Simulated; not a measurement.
# WS2: a line through a two-coordinate scan, part 3 of 3

One line of a two-coordinate grid on WS2 (P-6m2, No. 187; 3 atoms in the cell): lattice constant a (and b) is varied, at lattice constant c = 15.42 Å.

DFT LDA+D3(BJ), scalar-relativistic, plane waves, PAW. Earlier steps stand in the parts before.

**7. Grid point (3.207 Å, 15.42 Å)**

input.yaml reads:

```yaml
crystal:
  lattice:
    - [3.2072, 0.0, 0.0]
    - [-1.6036, 2.777516675, 0.0]
    - [0.0, 0.0, 15.4178]
  atoms:
    - { symbol: W, position: [0.3333333333, 0.6666666667, 0.0] }
    - { symbol: S, position: [0.6666666667, 0.3333333333, 0.9075720049] }
    - { symbol: S, position: [0.6666666667, 0.3333333333, 0.0924279951] }
basis:
  ecutwfc: 420
kpoints:
  mp_grid: { grid: [12, 12, 2] }
hamiltonian:
  xc: lda
  pseudopotentials: { kind: paw, paw: { folder: soft_1 } }
  dispersion: d3bj
scf:
  occupations: { method: gaussian, width: 0.05 }
output:
  forces: true
  stress: true
  eigenvalues: true
relax:
  adjacent_minimum: "off"
  f_tol: 0.01
  max_steps: 30
```

On the command line:

```console
dft run input.yaml --threads 1 --pin off --max-ram 2048MiB --backend cpu --events-out ev --progress --plain --runs-dir out
```

What it wrote, shortened:

```text
Warning: <dir> the record states the generating functional pbe (its physics header spells it `PBE`), which answers neither for hamiltonian.xc's functional nor for the lda family's — results may be inconsistent (PPs are generated against a specific XC)
[...]
Warning: the engine holds no damping parameters fitted to this dispersion correction and functional, so the run takes those fitted to pbe (hamiltonian.dispersion, under Limitations)
Warning: output.stress: scf.convergence.dr2_threshold = 1e-7 eV (the SCF's general default) is looser than the 3e-10 eV advised for a printed stress (1e-10 eV for each atom of the cell: 3). What an SCF threshold leaves in a stress goes as its square root, and in the free energy as the [...]
Warning: RAYON_NUM_THREADS=1 ignored (pool sized by the plan → 1); use --threads N
[...]
--- Stress (GPa, compression-positive) ---
       -3.933982      -0.000000       0.000000
        0.000000      -3.933982       0.000000
        0.000000       0.000000      -0.021561
  P = ⅓ Tr σ = -2.6298 GPa (-26.298 kbar)
--- Band table (eV; the first three rows and the last of 38) ---
  k-point 0: bands = ["-73.4506", "-37.6866", "-37.5608", "-37.5608", "-14.2573", "-12.4513", "-5.7986", "-2.6060", "-2.6060", "-1.4040", "-1.3220", "-1.3220", "0.6567", "3.3230", "3.3230", "3.6225", "3.6225"]
[...]
--- Relaxed structure (5 steps of the walk, 5 accepted, 0 SCFs on fresh bases) ---
  F+E_penalty+E_count = -11873.26898614 eV   max|allowed force component| = 8.716e-5 eV/Å
  atoms:
    - { symbol: W, position: [0.33333333333333337, 0.6666666666666667, 0.0] }
    - { symbol: S, position: [0.6666666666666667, 0.33333333333333337, 0.9009865977613806] }
    - { symbol: S, position: [0.6666666666666667, 0.33333333333333337, 0.09901340223861929] }
```

Wall time 76 s (1 thread of Arm Neoverse N1, shared host); peak memory 0.36 GiB.

Step by step:

```
step  energy from step 1 (eV/cell)  largest force component (eV/Å)
   1                        0.0000                          2.4111
   2                       -0.2024                          0.7875
   3                       -0.2343                          0.0247
   4                       -0.2343                          0.0247
   5                       -0.2343                          0.0001
```

Step 1 is the start.

Energy on the map's scale: 39 meV/atom.

**8. Variant: ecutrho_ratio 9**

input.yaml reads:

```yaml
crystal:
  lattice:
    - [3.2072, 0.0, 0.0]
    - [-1.6036, 2.777516675, 0.0]
    - [0.0, 0.0, 15.4178]
  atoms:
    - { symbol: W, position: [0.3333333333, 0.6666666667, 0.0] }
    - { symbol: S, position: [0.6666666667, 0.3333333333, 0.9009865978] }
    - { symbol: S, position: [0.6666666667, 0.3333333333, 0.0990134022] }
basis:
  ecutwfc: 420
  ecutrho_ratio: 9
kpoints:
  mp_grid: { grid: [12, 12, 2] }
hamiltonian:
  xc: lda
  pseudopotentials: { kind: paw, paw: { folder: soft_1 } }
  dispersion: d3bj
scf:
  occupations: { method: gaussian, width: 0.05 }
output:
  forces: true
  eigenvalues: true
  stress: true
```

On the command line:

```console
dft run input.yaml --threads 1 --pin off --max-ram 2048MiB --backend cpu --events-out ev --progress --plain --runs-dir out
```

What it wrote, shortened:

```text
Warning: <dir> the record states the generating functional pbe (its physics header spells it `PBE`), which answers neither for hamiltonian.xc's functional nor for the lda family's — results may be inconsistent (PPs are generated against a specific XC)
[...]
Warning: the engine holds no damping parameters fitted to this dispersion correction and functional, so the run takes those fitted to pbe (hamiltonian.dispersion, under Limitations)
Warning: RAYON_NUM_THREADS=1 ignored (pool sized by the plan → 1); use --threads N
[...]
[... 2 set-up lines as earlier in the session ...]
[...]
E sigma→0 (E₀):  -11873.268978 eV
Fermi energy:    1.351041 eV
[...]
--- Forces (eV/Å), atoms counted from 1 ---
  atom   1  W      0.00000000     0.00000000     0.00000000
  atom   2  S     -0.00000000    -0.00000000     0.00007310
  atom   3  S      0.00000000    -0.00000000    -0.00007310
[...]
--- Stress (GPa, compression-positive) ---
       -3.933907      -0.000000       0.000000
       -0.000000      -3.933907       0.000000
        0.000000       0.000000      -0.021657
  P = ⅓ Tr σ = -2.6298 GPa (-26.298 kbar)
--- Band table (eV; the first three rows and the last of 38) ---
  k-point 0: bands = ["-73.4504", "-37.6864", "-37.5606", "-37.5606", "-14.2569", "-12.4510", "-5.7982", "-2.6056", "-2.6056", "-1.4037", "-1.3217", "-1.3217", "0.6569", "3.3233", "3.3233", "3.6228", "3.6228"]
[...]
```

It took 16 s on 1 thread of Arm Neoverse N1, shared host; peak memory 0.41 GiB.

```csv
run,ending,energy change,pressure (GPa),gap (eV),force (eV/Å),cycles,time
step 7,converged,0,-2.6,1.39,0.00,-,76 s
variant,converged,0.0 meV/atom,-2.6,1.39,0.00,8,16 s
```

The changed keys (ecutrho_ratio) make no visible difference here (energy 0.0 meV/atom).

**9. The run at (3.316 Å, 15.42 Å)**

input.yaml: that of step 7 with these lines changed.

```diff
@@ -2,4 +2,4 @@
   lattice:
-    - [3.2072, 0.0, 0.0]
-    - [-1.6036, 2.777516675, 0.0]
+    - [3.3157, 0.0, 0.0]
+    - [-1.65785, 2.8714804313, 0.0]
     - [0.0, 0.0, 15.4178]
```

On the command line:

```console
dft run input.yaml --threads 1 --pin off --max-ram 2048MiB --backend cpu --events-out ev --progress --plain --runs-dir out
```

What it wrote, shortened:

```text
Warning: <dir> the record states the generating functional pbe (its physics header spells it `PBE`), which answers neither for hamiltonian.xc's functional nor for the lda family's — results may be inconsistent (PPs are generated against a specific XC)
[...]
Warning: the engine holds no damping parameters fitted to this dispersion correction and functional, so the run takes those fitted to pbe (hamiltonian.dispersion, under Limitations)
Warning: output.stress: scf.convergence.dr2_threshold = 1e-7 eV (the SCF's general default) is looser than the 3e-10 eV advised for a printed stress (1e-10 eV for each atom of the cell: 3). What an SCF threshold leaves in a stress goes as its square root, and in the free energy as the [...]
Warning: RAYON_NUM_THREADS=1 ignored (pool sized by the plan → 1); use --threads N
[...]
--- Stress (GPa, compression-positive) ---
       -6.894451      -0.000000       0.000000
       -0.000000      -6.894451       0.000000
        0.000000       0.000000      -0.013062
  P = ⅓ Tr σ = -4.6007 GPa (-46.007 kbar)
--- Band table (eV; the first three rows and the last of 38) ---
  k-point 0: bands = ["-74.0511", "-38.2112", "-38.1843", "-38.1843", "-14.4595", "-12.6091", "-5.9125", "-3.2661", "-3.2661", "-1.9946", "-1.9946", "-1.4832", "0.5162", "2.6235", "2.6235", "3.0224", "3.0224"]
[...]
--- Relaxed structure (5 steps of the walk, 5 accepted, 0 SCFs on fresh bases) ---
  F+E_penalty+E_count = -11872.94504132 eV   max|allowed force component| = 1.706e-3 eV/Å
  atoms:
    - { symbol: W, position: [0.33333333333333326, 0.6666666666666665, -3.0003822006197286e-19] }
    - { symbol: S, position: [0.6666666666666665, 0.33333333333333326, 0.9032739725190031] }
    - { symbol: S, position: [0.6666666666666665, 0.33333333333333326, 0.0967260274809969] }
```

Run time: 76 s. Hardware: 1 thread of Arm Neoverse N1, shared host; peak memory 0.37 GiB.

The steps of the relaxation:

| step | energy from step 1 (eV/cell) | largest force component (eV/Å) |
| --- | --- | --- |
| 1 | 0.0000 | 1.4650 |
| 2 | -0.0664 | 0.7328 |
| 3 | -0.0927 | 0.2028 |
| 4 | -0.0947 | 0.0020 |
| 5 | -0.0947 | 0.0017 |

Step 1 is the start.

Energy on the map's scale: 147 meV/atom.

**10. The line in numbers**

What follows sums up all 3 parts.

```
lattice constant a (and b) (Å)  step  energy (meV/atom)  slope (meV/atom per Å)  pressure (GPa)  band gap on the k-mesh (eV)
                         2.882     3                194                   −1945             8.1                         1.46
                         2.990     4                 44                    −861             3.4                         1.74
                         3.099     5               −0.5                       3             0.0                         1.99
                         3.207     7                 39                     701            −2.6                         1.39
                         3.316     9                147                    1270            −4.6                         0.62
```

Energies count from the relaxed crystal. Slopes come from the forces (and the stress, where the cell changes), not from differences of energies.

```csv
run,outcome
"step 6, run with occupations.method tetrahedron, accuracy medium, ecutwfc left out, width left out (against step 5)",0.0 meV/atom
"step 8, run with ecutrho_ratio 9 (against step 7)",0.0 meV/atom
```

The lowest point of the line is at 3.099 Å, −0.5 meV/atom from the zero. The highest point computed, at 2.882 Å, lies 195 meV/atom above the lowest. This is one cut through a surface in two coordinates; it holds the lowest point sampled, which need not be a minimum. These runs have no spin-orbit coupling; with W it would split and shift bands.

These are semilocal Kohn-Sham gaps, which aren't the measured quantity. Such gaps usually fall short of the measured ones.
